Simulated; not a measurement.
# TiHgO3: one candidate structure, part 2 of 2

Where does TiHgO3 go from the start given, structure reported for this formula (R-3c, No. 167)?

DFT PBE, scalar-relativistic, plane waves, PAW. The steps go on from the part before.

## (4) The relaxation

File input.yaml:

```yaml
crystal:
  lattice:
    - [2.7144277342, 1.567175583, 4.5975337868]
    - [-2.7144277342, 1.567175583, 4.5975337868]
    - [0.0, -3.1343511661, 4.5975337868]
  atoms:
    - { symbol: Ti, position: [0.5, 0.5, 0.5] }
    - { symbol: Ti, position: [0.0, 0.0, 0.0] }
    - { symbol: Hg, position: [0.75, 0.75, 0.75] }
    - { symbol: Hg, position: [0.25, 0.25, 0.25] }
    - { symbol: O, position: [0.1667761964, 0.3332238036, 0.75] }
    - { symbol: O, position: [0.75, 0.1667761964, 0.3332238036] }
    - { symbol: O, position: [0.3332238036, 0.75, 0.1667761964] }
    - { symbol: O, position: [0.25, 0.8332238036, 0.6667761964] }
    - { symbol: O, position: [0.8332238036, 0.6667761964, 0.25] }
    - { symbol: O, position: [0.6667761964, 0.25, 0.8332238036] }
basis:
  ecutwfc: 420
kpoints:
  mp_grid: { grid: [6, 6, 6] }
hamiltonian:
  xc: pbe
scf:
  occupations: { method: gaussian, width: 0.02 }
output:
  forces: true
  stress: true
  eigenvalues: true
relax:
  adjacent_minimum: "off"
  f_tol: 0.01
  max_steps: 80
  cell: { stress_tol: 0.05 }
```

Run with:

```console
$ dft run input.yaml --threads 1 --pin off --max-ram 2560MiB --backend cpu --events-out ev --progress --plain --runs-dir out
```

What it wrote:

```text
Warning: RAYON_NUM_THREADS=1 ignored (pool sized by the plan → 1); use --threads N
Engine: dft, aarch64-unknown-linux-gnu
Pseudopotentials: kind: paw
Pseudopotential: Ti, paw, valence charge 12, recommended cutoff 420 eV (normal), Ti.paw
Pseudopotential: Hg, paw, valence charge 20, recommended cutoff 420 eV (normal), Hg.paw
Pseudopotential: O, paw, valence charge 6, recommended cutoff 420 eV (normal), O.paw
Functional definition: PBE
  parameter kappa = 0.804
  parameter beta = 0.06672455060314922
  exchange = pbe_x(kappa = kappa, mu = beta*pi^2/3)
  correlation = pbe_c(beta = beta)
Crystal: 10 atoms, lattice volume = 117.347 Å³
Basis set: ecut = 420 eV, 2295 PW (Γ), exchange–correlation on 80×80×80 points (8 copies of the dense FFT grid, shifted against one another)
Bands: 60, of which v1, the nominal top of the filled ones, is band 50 counted from 1 (49 counted from 0)
Symmetry: 12 space group operations
Space group: R-3c (ITA 167), of the structure as read, at distance tolerance 4.9e-5 Å
k-points: 32 of 216
Non-local potential: Ti, projectors of the file, l = 0: 3, l = 1: 2, l = 2: 3, l = 3: 1
Non-local potential: Hg, projectors of the file, l = 0: 3, l = 1: 2, l = 2: 2, l = 3: 1
Non-local potential: O, projectors of the file, l = 0: 2, l = 1: 2, l = 2: 1
PAW form: soft (Blöchl's): semilocal exchange-correlation on the pseudo side does not see the compensation charge
PAW one-centre angular grid: Ti, 590 points (default); XC on 64 Gauss nodes
PAW one-centre angular grid: Hg, 590 points (default); XC on 64 Gauss nodes
PAW one-centre angular grid: O, 110 points (default); XC on 64 Gauss nodes
Initial density: superposition of atomic densities (neutral atoms: chi_scale 0, normalization atom), corrected by the library's trained network
Initial wavefunctions: pseudopotential atomic-orbital guess
Functional: x = pbe(κ = 0.804, μ = 0.2195149727645171), c = pbe(β = 0.06672455060314922)
SCF iter   1: F=—  HF=-36034.407201 eV  |F-HF|=—  |Δ(HF+E_count)|=         —  Δρ=1.34e-3  dr2=9.88e-4  ethr=1.77e-3  ⟨swp⟩=5.9  Hψ=6021  notcnv=0  defer=2
preconditioner: auto → Resta (q_TF=auto, 2.657 Å⁻¹)  ε∞=10.5  [insulator: Δε(μ)=1.385 eV  Ē_g=9.147 eV  σ=0.020 eV  W_gap=1.00  n_scr=32 (ndim 8)  ℏωp=28.3 eV  f_vac=0.000  D(μ)=0.00/eV (n_scr^D=0)  ε∞_Penn≈10.5]
SCF iter   2: F=—  HF=-36034.409503 eV  |F-HF|=—  |Δ(HF+E_count)|=   2.30e-3  Δρ=7.51e-4  dr2=3.12e-4  ethr=9.88e-7  ⟨swp⟩=2.8  Hψ=4139  notcnv=0  defer=52
SCF iter   3: F=—  HF=-36034.410023 eV  |F-HF|=—  |Δ(HF+E_count)|=   5.19e-4  Δρ=1.21e-4  dr2=1.26e-5  ethr=3.12e-7  ⟨swp⟩=2.0  Hψ=2750  notcnv=0  defer=52
SCF iter   4: F=—  HF=-36034.410023 eV  |F-HF|=—  |Δ(HF+E_count)|=   3.26e-7  Δρ=4.06e-5  dr2=1.79e-6  ethr=1.26e-8  ⟨swp⟩=2.0  Hψ=2674  notcnv=0  defer=52
SCF iter   5: F=—  HF=-36034.410024 eV  |F-HF|=—  |Δ(HF+E_count)|=   5.52e-7  Δρ=1.03e-5  dr2=1.25e-7  ethr=1.79e-9  ⟨swp⟩=2.1  Hψ=2685  notcnv=0  defer=52
SCF iter   6: F=-36034.410024 eV  HF=-36034.410024 eV  |F-HF|=2.23e-9  |Δ(HF+E_count)|=   2.96e-8  Δρ=2.51e-6  dr2=5.38e-9  ethr=1.00e-10  ⟨swp⟩=7.6  Hψ=6650  notcnv=0
SCF 1 converged in 6 iterations: F = -36034.410024 eV  dr2 = 5.38e-9
relax step   1: F+E_penalty+E_count = -36034.41002359 eV  Δ(F+E_penalty+E_count) = +0.000e0 eV  max|allowed force component| = 9.549e-4 eV/Å  Δτ_max = 0.0000 Å  P = +0.220 GPa  Ω = 117.347 Å³  (6 SCF iters, dr2 threshold 1.00e-7 eV, accepted)
Crystal: 10 atoms, lattice volume = 117.516 Å³
Initial density: handed on by an earlier stage of this run
Initial wavefunctions: those handed on with the density
iter 1 solved again at ethr=6.43e-8 eV; its pass at ethr=3.10e-3 eV (dr2=6.43e-5 eV) is discarded
SCF iter   1: F=—  HF=-36034.409510 eV  |F-HF|=—  |Δ(HF+E_count)|=         —  Δρ=2.76e-4  dr2=5.29e-5  ethr=6.43e-8  ⟨swp⟩=3.0  Hψ=9277  notcnv=0
preconditioner: auto → Resta (q_TF=auto, 2.656 Å⁻¹)  ε∞=10.5  [insulator: Δε(μ)=1.385 eV  Ē_g=9.148 eV  σ=0.020 eV  W_gap=1.00  n_scr=32 (ndim 8)  ℏωp=28.2 eV  f_vac=0.000  D(μ)=0.00/eV (n_scr^D=0)  ε∞_Penn≈10.5]
SCF iter   2: F=—  HF=-36034.409494 eV  |F-HF|=—  |Δ(HF+E_count)|=   1.61e-5  Δρ=1.24e-4  dr2=1.04e-5  ethr=5.29e-8  ⟨swp⟩=2.3  Hψ=2603  notcnv=0
SCF iter   3: F=—  HF=-36034.409494 eV  |F-HF|=—  |Δ(HF+E_count)|=   2.51e-7  Δρ=2.94e-5  dr2=8.87e-7  ethr=1.04e-8  ⟨swp⟩=2.0  Hψ=2439  notcnv=0
iter 4 did not close the SCF: its close was put off for the readings that it lacked (scf_convergence_deferred on its scf_iter line)
SCF iter   4: F=-36034.409494 eV  HF=-36034.409494 eV  |F-HF|=1.06e-9  |Δ(HF+E_count)|=   1.40e-7  Δρ=5.80e-6  dr2=3.51e-8  ethr=8.87e-10  ⟨swp⟩=2.7  Hψ=2999  notcnv=0
iter 5 did not close the SCF: its close was put off for the readings that it lacked (scf_convergence_deferred on its scf_iter line)
SCF iter   5: F=-36034.409494 eV  HF=-36034.409494 eV  |F-HF|=1.46e-11  |Δ(HF+E_count)|=   6.97e-9  Δρ=9.97e-7  dr2=1.25e-9  ethr=3.51e-11  ⟨swp⟩=2.6  Hψ=3300  notcnv=0
SCF iter   6: F=-36034.409494 eV  HF=-36034.409494 eV  |F-HF|=2.18e-11  |Δ(HF+E_count)|=  4.07e-10  Δρ=2.75e-7  dr2=6.63e-11  ethr=1.25e-12  ⟨swp⟩=1.1  Hψ=5093  notcnv=0
SCF 2 converged in 6 iterations: F = -36034.409494 eV  dr2 = 6.63e-11
relax step   2: F+E_penalty+E_count = -36034.40949402 eV  Δ(F+E_penalty+E_count) = +5.296e-4 eV  max|allowed force component| = 5.241e-3 eV/Å  Δτ_max = 0.0009 Å  P = -0.010 GPa  Ω = 117.516 Å³  energy of the carried Pulay correction = -6.925e-4 eV  (6 SCF iters, dr2 threshold 3.40e-7 eV, accepted)
Crystal: 10 atoms, lattice volume = 117.497 Å³
iter 1 solved again at ethr=3.34e-9 eV; its pass at ethr=3.10e-3 eV (dr2=3.34e-6 eV) is discarded
SCF iter   1: F=—  HF=-36034.409616 eV  |F-HF|=—  |Δ(HF+E_count)|=         —  Δρ=6.96e-5  dr2=2.39e-6  ethr=3.34e-9  ⟨swp⟩=3.0  Hψ=9193  notcnv=0
preconditioner: auto → Resta (q_TF=auto, 2.656 Å⁻¹)  ε∞=10.5  [insulator: Δε(μ)=1.386 eV  Ē_g=9.149 eV  σ=0.020 eV  W_gap=1.00  n_scr=32 (ndim 8)  ℏωp=28.2 eV  f_vac=0.000  D(μ)=0.00/eV (n_scr^D=0)  ε∞_Penn≈10.5]
SCF iter   2: F=—  HF=-36034.409607 eV  |F-HF|=—  |Δ(HF+E_count)|=   8.73e-6  Δρ=3.62e-5  dr2=6.48e-7  ethr=2.39e-9  ⟨swp⟩=1.6  Hψ=1963  notcnv=0
SCF iter   3: F=—  HF=-36034.409607 eV  |F-HF|=—  |Δ(HF+E_count)|=   1.50e-7  Δρ=6.03e-6  dr2=3.90e-8  ethr=6.48e-10  ⟨swp⟩=2.8  Hψ=3024  notcnv=0
iter 4 did not close the SCF: its close was put off for the readings that it lacked (scf_convergence_deferred on its scf_iter line)
SCF iter   4: F=-36034.409607 eV  HF=-36034.409607 eV  |F-HF|=8.00e-11  |Δ(HF+E_count)|=   8.69e-9  Δρ=1.37e-6  dr2=1.90e-9  ethr=3.90e-11  ⟨swp⟩=2.9  Hψ=3203  notcnv=0
iter 5 did not close the SCF: its close was put off for the readings that it lacked (scf_convergence_deferred on its scf_iter line)
SCF iter   5: F=-36034.409607 eV  HF=-36034.409607 eV  |F-HF|=2.91e-11  |Δ(HF+E_count)|=  3.35e-10  Δρ=2.35e-7  dr2=5.42e-11  ethr=1.90e-12  ⟨swp⟩=2.4  Hψ=3000  notcnv=0
SCF iter   6: F=-36034.409607 eV  HF=-36034.409607 eV  |F-HF|=0.00e0  |Δ(HF+E_count)|=  5.09e-11  Δρ=5.03e-8  dr2=2.27e-12  ethr=1.00e-12  ⟨swp⟩=1.0  Hψ=3968  notcnv=0
SCF 3 converged in 6 iterations: F = -36034.409607 eV  dr2 = 2.27e-12
relax step   3: F+E_penalty+E_count = -36034.40960714 eV  Δ(F+E_penalty+E_count) = -1.131e-4 eV  max|allowed force component| = 2.272e-3 eV/Å  Δτ_max = 0.0005 Å  P = +0.008 GPa  Ω = 117.497 Å³  energy of the carried Pulay correction = -6.073e-4 eV  (6 SCF iters, dr2 threshold 1.49e-8 eV, accepted)
Initial wavefunctions: pseudopotential atomic-orbital guess (no wavefunctions were taken with the density)
iter 1 solved again at ethr=3.34e-8 eV; its pass at ethr=3.10e-3 eV (dr2=3.34e-5 eV) is discarded
SCF iter   1: F=—  HF=-36034.410387 eV  |F-HF|=—  |Δ(HF+E_count)|=         —  Δρ=5.82e-5  dr2=1.27e-7  ethr=3.34e-8  ⟨swp⟩=3.1  Hψ=11229  notcnv=0
SCF iter   2: F=—  HF=-36034.410407 eV  |F-HF|=—  |Δ(HF+E_count)|=   1.95e-5  Δρ=2.95e-5  dr2=3.11e-8  ethr=1.27e-10  ⟨swp⟩=2.0  Hψ=3125  notcnv=0
SCF iter   3: F=—  HF=-36034.410414 eV  |F-HF|=—  |Δ(HF+E_count)|=   7.10e-6  Δρ=1.65e-6  dr2=4.26e-10  ethr=3.11e-11  ⟨swp⟩=2.0  Hψ=3008  notcnv=0
iter 4 did not close the SCF: its close was put off for the readings that it lacked (scf_convergence_deferred on its scf_iter line)
SCF iter   4: F=-36034.410414 eV  HF=-36034.410414 eV  |F-HF|=7.28e-12  |Δ(HF+E_count)|=   1.69e-8  Δρ=1.80e-7  dr2=1.39e-11  ethr=1.00e-12  ⟨swp⟩=2.4  Hψ=2631  notcnv=0
iter 5 did not close the SCF: its close was put off for the readings that it lacked (scf_convergence_deferred on its scf_iter line)
SCF iter   5: F=-36034.410414 eV  HF=-36034.410414 eV  |F-HF|=2.18e-11  |Δ(HF+E_count)|=  7.28e-12  Δρ=4.86e-8  dr2=2.09e-12  ethr=1.00e-12  ⟨swp⟩=1.0  Hψ=1920  notcnv=0
iter 6 did not close the SCF: its close was put off for the readings that it lacked (scf_convergence_deferred on its scf_iter line)
SCF iter   6: F=-36034.410414 eV  HF=-36034.410414 eV  |F-HF|=0.00e0  |Δ(HF+E_count)|=  1.46e-11  Δρ=9.05e-9  dr2=1.34e-13  ethr=1.00e-12  ⟨swp⟩=1.0  Hψ=1920  notcnv=0
iter 7 did not close the SCF: its close was put off for the readings that it lacked (scf_convergence_deferred on its scf_iter line)
SCF iter   7: F=-36034.410414 eV  HF=-36034.410414 eV  |F-HF|=1.46e-11  |Δ(HF+E_count)|=  1.46e-11  Δρ=2.60e-9  dr2=6.82e-15  ethr=1.00e-12  ⟨swp⟩=1.0  Hψ=1920  notcnv=0
SCF iter   8: F=-36034.410414 eV  HF=-36034.410414 eV  |F-HF|=1.46e-11  |Δ(HF+E_count)|=  2.91e-11  Δρ=5.01e-10  dr2=1.77e-16  ethr=1.00e-12  ⟨swp⟩=1.1  Hψ=3973  notcnv=0
SCF 4 converged in 8 iterations: F = -36034.410414 eV  dr2 = 1.77e-16
relax step   4: F+E_penalty+E_count = -36034.41041411 eV  Δ(F+E_penalty+E_count) = -8.070e-4 eV  max|allowed force component| = 2.291e-3 eV/Å  Δτ_max = 0.0000 Å  P = +0.017 GPa  Ω = 117.497 Å³  stress off target by 2.80e-2 GPa  SCF on the basis re-selected at this cell (its energy is not comparable with the rows above)  (8 SCF iters)
basis re-selected at this cell: Δ(F+E_penalty+E_count) = -8.070e-4 eV, ΔP = +0.009 GPa vs the last step (what re-selecting the basis moved, of the pressure what is left beyond the Pulay correction that the steps carried, after the strain that the cell walked since its last selection, with what the two solves' SCF thresholds leave and, on support functions, any second-order correction that the steps lacked; it is no measure of the basis error at this ecutwfc). This SCF's stress stands 2.80e-2 GPa from its target on what of the cell is left free (relax.cell.stress_tol is 5.00e-2 GPa) and its largest allowed force component is 2.29e-3 eV/Å (relax.f_tol is 1.00e-2 eV/Å): within both
SCF converged after 8 iterations
Free energy (F): -36034.410414 eV
Harris-Foulkes:  -36034.410414 eV  (|F-HF|=1.46e-11)
Internal energy: -36034.410414 eV  (E = F + TS)
E sigma→0 (E₀):  -36034.410414 eV
Fermi energy:    11.871641 eV
--- Per-component energies (eV) ---
  E_band       = -1082.143165
  E_kinetic    = 2792.702892
  E_local      = -8141.709049  (includes V_loc(G=0)·N_el)
  E_nonlocal   = 444.377177
  E_hartree    = 3289.196475
  E_xc         = -1076.416877
  E_vxc        = -1330.845735  (∫ρ·V_xc dr)
  E_paw        = -22925.399910  (= ΣΔE_a)
  E_vpaw       = -1425.078095  (= ΣTr[D̂ρ^β])
  E_aug_tail   = 0.016695  (compensation charges beyond the density's cutoff)
  E_ewald      = -10417.177817
  E_smearing   = -0.000000  (= −TS)
  E_closure    = 0.000000  (closes the sum)
  Σ components = -36034.410414   (vs F -36034.410414, Δ=0.00e0)
--- Forces (eV/Å), atoms counted from 1 ---
  atom   1  Ti     0.00000000     0.00000000    -0.00000000
  atom   2  Ti    -0.00000000     0.00000000    -0.00000000
  atom   3  Hg    -0.00000000    -0.00000000    -0.00000000
  atom   4  Hg     0.00000000     0.00000000     0.00000000
  atom   5  O     -0.00229143    -0.00000000     0.00000000
  atom   6  O      0.00114572    -0.00198444    -0.00000000
  atom   7  O      0.00114572     0.00198444     0.00000000
  atom   8  O     -0.00114572     0.00198444     0.00000000
  atom   9  O      0.00229143     0.00000000    -0.00000000
  atom  10  O     -0.00114572    -0.00198444    -0.00000000
  max |Σ_I F_I| component: 1.21e-17 eV/Å
--- Stress (GPa, compression-positive) ---
        0.010903       0.000000      -0.000000
        0.000000       0.010903      -0.000000
       -0.000000      -0.000000       0.027970
  P = ⅓ Tr σ = 0.0166 GPa (0.166 kbar)
--- Band table (eV; the first three rows and the last of 32) ---
  k-point 0: bands = ["-101.5590", "-101.5589", "-50.0795", "-50.0795", "-50.0786", "-50.0786", "-50.0675", "-50.0665", "-45.7117", "-45.7076", "-21.9819", "-21.9819", "-21.9430", "-21.9284", "-21.9284", "-21.8859", "-6.5869", "-5.5016", "-5.5016", "-5.1880", "-5.1719", "-5.1719", "5.6613", "5.6613", "6.0467", "6.0467", "6.1537", "6.3342", "6.3342", "6.4624", "6.4624", "6.4720", "6.4960", "6.7900", "6.7900", "6.8757", "7.5821", "7.5821", "7.9350", "7.9350", "8.1034", "8.1542", "9.2037", "10.0983", "10.0983", "10.5553", "10.7011", "10.7011", "11.1785", "11.1785", "12.5646", "13.1471", "13.1471", "13.2194", "13.9172", "14.4425", "14.4425", "14.9254", "15.5465", "15.5465"]
  k-point 1: bands = ["-101.5590", "-101.5590", "-50.0795", "-50.0795", "-50.0786", "-50.0786", "-50.0674", "-50.0665", "-45.7114", "-45.7079", "-21.9784", "-21.9784", "-21.9392", "-21.9323", "-21.9321", "-21.8898", "-6.4919", "-5.4885", "-5.4793", "-5.2627", "-5.2055", "-5.1973", "5.4975", "5.6259", "5.8652", "5.9339", "5.9975", "6.0816", "6.1818", "6.2334", "6.4226", "6.4452", "6.8636", "6.9707", "7.1178", "7.1678", "7.4061", "7.5446", "7.8511", "8.0002", "8.2523", "8.7821", "9.3473", "10.0273", "10.1476", "10.3742", "10.3933", "10.4366", "11.0995", "11.1093", "12.9331", "13.1506", "13.3744", "13.4783", "14.1349", "14.5414", "14.5667", "14.8473", "15.6333", "15.6376"]
  k-point 2: bands = ["-101.5590", "-101.5590", "-50.0793", "-50.0793", "-50.0788", "-50.0788", "-50.0672", "-50.0667", "-45.7106", "-45.7086", "-21.9690", "-21.9687", "-21.9425", "-21.9419", "-21.9288", "-21.9003", "-6.2325", "-5.5405", "-5.4201", "-5.4178", "-5.2638", "-5.2582", "5.2250", "5.4154", "5.5836", "5.6347", "5.8862", "5.9023", "6.1082", "6.2012", "6.3492", "6.3794", "7.0596", "7.2533", "7.2983", "7.5107", "7.6403", "7.8195", "7.9065", "8.2086", "8.2962", "9.0558", "9.4869", "9.4937", "10.0300", "10.3685", "10.3910", "10.4705", "10.8767", "10.9001", "13.2003", "13.3694", "13.8008", "14.1052", "14.4113", "14.5247", "14.6081", "14.9845", "16.0935", "16.1027"]
  k-point 31: bands = ["-101.5590", "-101.5590", "-50.0791", "-50.0791", "-50.0791", "-50.0791", "-50.0670", "-50.0670", "-45.7096", "-45.7096", "-21.9553", "-21.9553", "-21.9553", "-21.9553", "-21.9152", "-21.9152", "-5.9178", "-5.9178", "-5.3359", "-5.3359", "-5.3359", "-5.3359", "5.8637", "5.8637", "5.8763", "5.8763", "5.8763", "5.8763", "6.1158", "6.1158", "6.1158", "6.1158", "6.9099", "6.9099", "7.5194", "7.5194", "7.5194", "7.5194", "8.0434", "8.0434", "8.7842", "8.7842", "8.7842", "8.7842", "10.0801", "10.0801", "10.7504", "10.7504", "10.7504", "10.7504", "13.5354", "13.5354", "14.2639", "14.2639", "14.2639", "14.2639", "15.0254", "15.0254", "16.7907", "16.7907"]
--- Relaxed structure (3 steps of the walk, 3 accepted, 1 SCFs on fresh bases) ---
  F+E_penalty+E_count = -36034.41041411 eV   max|allowed force component| = 2.291e-3 eV/Å   (the final SCF, on the basis selected at the relaxed cell)
  cell:  # Å, volume = 117.4967 Å³
    - [2.714135100084071, 1.5670066306338588, 4.604390972707961]
    - [-2.714135100084071, 1.5670066306338588, 4.604390972707961]
    - [2.3542426939139577e-19, -3.1340132613177922, 4.604390972690919]
  atoms:
    - { symbol: Ti, position: [0.5, 0.5, 0.4999999999999999] }
    - { symbol: Ti, position: [-1.5447699866118854e-22, -2.1515870318852163e-21, 2.3060640305763943e-21] }
    - { symbol: Hg, position: [0.75, 0.75, 0.7499999999999999] }
    - { symbol: Hg, position: [0.25, 0.25, 0.24999999999999994] }
    - { symbol: O, position: [0.16684768699423652, 0.3331523130057634, 0.75] }
    - { symbol: O, position: [0.75, 0.16684768699423638, 0.33315231300576326] }
    - { symbol: O, position: [0.33315231300576353, 0.7500000000000001, 0.1668476869942364] }
    - { symbol: O, position: [0.25, 0.8331523130057635, 0.6668476869942364] }
    - { symbol: O, position: [0.8331523130057635, 0.6668476869942366, 0.24999999999999994] }
    - { symbol: O, position: [0.6668476869942366, 0.25000000000000017, 0.8331523130057634] }
```

It took 58 s on 1 thread of Arm Neoverse V1, shared host; peak memory 0.5 GiB.

Step by step:

```
step  E - E(step 1) (eV/cell)  largest force component (eV/Å)  pressure (GPa)  volume (Å³)
   1                   0.0000                          0.0010            0.22       117.35
   2                   0.0005                          0.0052           -0.01       117.52
   3                   0.0004                          0.0023            0.01       117.50
   4                  -0.0004                          0.0023            0.02       117.50
```

Step 1 is the start. Step 4 repeats the geometry before it on a plane-wave basis chosen anew for that cell, so its energy need not be comparable with the rows above.

Lengths and angles in the start's conventional setting:

|  | before | after | change |
| --- | --- | --- | --- |
| a (Å) | 5.429 | 5.428 | 0.0 % |
| b (Å) | 5.429 | 5.428 | 0.0 % |
| c (Å) | 13.793 | 13.813 | +0.1 % |
| volume (Å³/atom) | 11.73 | 11.75 | +0.1 % |
| shortest distance (Å) | 1.995 | 1.996 | 0.0 % |
| space group (0.01 Å) | R-3c | R-3c | same |

The run keeps the 12 symmetry operations of the start, so it could not have lowered the symmetry.

## (5) A run with other settings

File input.yaml:

```yaml
crystal:
  lattice:
    - [2.7141351001, 1.5670066306, 4.6043909727]
    - [-2.7141351001, 1.5670066306, 4.6043909727]
    - [0.0, -3.1340132613, 4.6043909727]
  atoms:
    - { symbol: Ti, position: [0.5, 0.5, 0.5] }
    - { symbol: Ti, position: [0.0, 0.0, 0.0] }
    - { symbol: Hg, position: [0.75, 0.75, 0.75] }
    - { symbol: Hg, position: [0.25, 0.25, 0.25] }
    - { symbol: O, position: [0.166847687, 0.333152313, 0.75] }
    - { symbol: O, position: [0.75, 0.166847687, 0.333152313] }
    - { symbol: O, position: [0.333152313, 0.75, 0.166847687] }
    - { symbol: O, position: [0.25, 0.833152313, 0.666847687] }
    - { symbol: O, position: [0.833152313, 0.666847687, 0.25] }
    - { symbol: O, position: [0.666847687, 0.25, 0.833152313] }
basis:
  ecutwfc: 420
kpoints:
  mp_grid: { grid: [6, 6, 6] }
hamiltonian:
  xc: pbe
  hubbard: { sites: [{ species: Ti, l: d, u_eff: -5.0 }] }
scf:
  occupations: { method: gaussian, width: 0.02 }
  max_iter: 80
output:
  forces: true
  eigenvalues: true
  stress: true
```

Run with:

```console
$ dft run input.yaml --threads 1 --pin off --max-ram 2560MiB --backend cpu --events-out ev --progress --plain --runs-dir out
```

What it wrote (excerpt; [...] marks lines left out):

```text
Warning: RAYON_NUM_THREADS=1 ignored (pool sized by the plan → 1); use --threads N
Ti: projections on atomic orbitals take those of the free atom [Ne] 3s2 3p6 3d2 4s2, of charge +0.00 (hamiltonian.pseudopotentials.projection_atoms); the dataset's partial waves leave at most 4.1e-7 of an orbital's norm unspanned inside its sphere
[...]
  atom   5  O      0.08752104    -0.00000000     0.00000000
  atom   6  O     -0.04376052     0.07579545     0.00000000
  atom   7  O     -0.04376052    -0.07579545    -0.00000000
  atom   8  O      0.04376052    -0.07579545    -0.00000000
[...]
--- Stress (GPa, compression-positive) ---
       -1.819136       0.000000      -0.000000
        0.000000      -1.819136      -0.000000
       -0.000000      -0.000000      -1.416723
  P = ⅓ Tr σ = -1.6850 GPa (-16.850 kbar)
--- Band table (eV; the first three rows and the last of 32) ---
[...]
Occupation matrices written to <dir>
```

Wall time 21 s (1 thread of Arm Neoverse V1, shared host); peak memory 0.62 GiB.

## (6) Checking the result

The run converged and reported no error. Convergence says nothing about whether the input makes sense.

In the input, hamiltonian.hubbard.sites is [{species: Ti, l: d, u_eff: -5.0}]. The U is negative: it rewards fractional occupations of the shell, where a positive U penalises them, and shifts its filled levels up and its empty ones down.

The way back: delete hamiltonian.hubbard.sites.

| run | ending | energy change | pressure (GPa) | gap (eV) | force (eV/Å) | cycles | time |
| --- | --- | --- | --- | --- | --- | --- | --- |
| step 4 | converged | 0 | 0.0 | 1.39 | 0.00 | - | 58 s |
| altered | converged | -898.0 meV/atom (Hubbard term changed: no physical gain or loss) | -1.7 | 1.35 | 0.09 | 10 | 21 s |

Changing the Hubbard U moves the energy by -898.0 meV/atom, and the pressure goes from 0.0 to -1.7 GPa, the gap on the mesh goes from 1.39 to 1.35 eV and the largest force goes from 0.00 to 0.09 eV/Å. The U term adds an energy of its own, so the shift says nothing about which run is better.

## (7) Results

This closing draws on all 2 parts. Changes of volume or cell count from the first structure of part 1.

Formation energies count from the elements, computed with the same settings in runs not shown here.

```
                          quantity                                                                        value
               cell (conventional)  a = 5.428 Å, b = 5.428 Å, c = 13.813 Å, α = 90.00°, β = 90.00°, γ = 120.00°
                       space group                                                               R-3c (No. 167)
                            volume                                                                11.75 Å³/atom
                   gap on the mesh                                                                      1.39 eV
formation energy from the elements                                                               -1.838 eV/atom
```

What this shows: The space group stayed R-3c, and from the first guess the volume went from 11.36 to 11.75 Å³/atom. With -1.84 eV/atom it lies under the elements, which doesn't yet make it stable against other compounds of them. These runs have no spin-orbit coupling; with Hg it would split and shift bands.
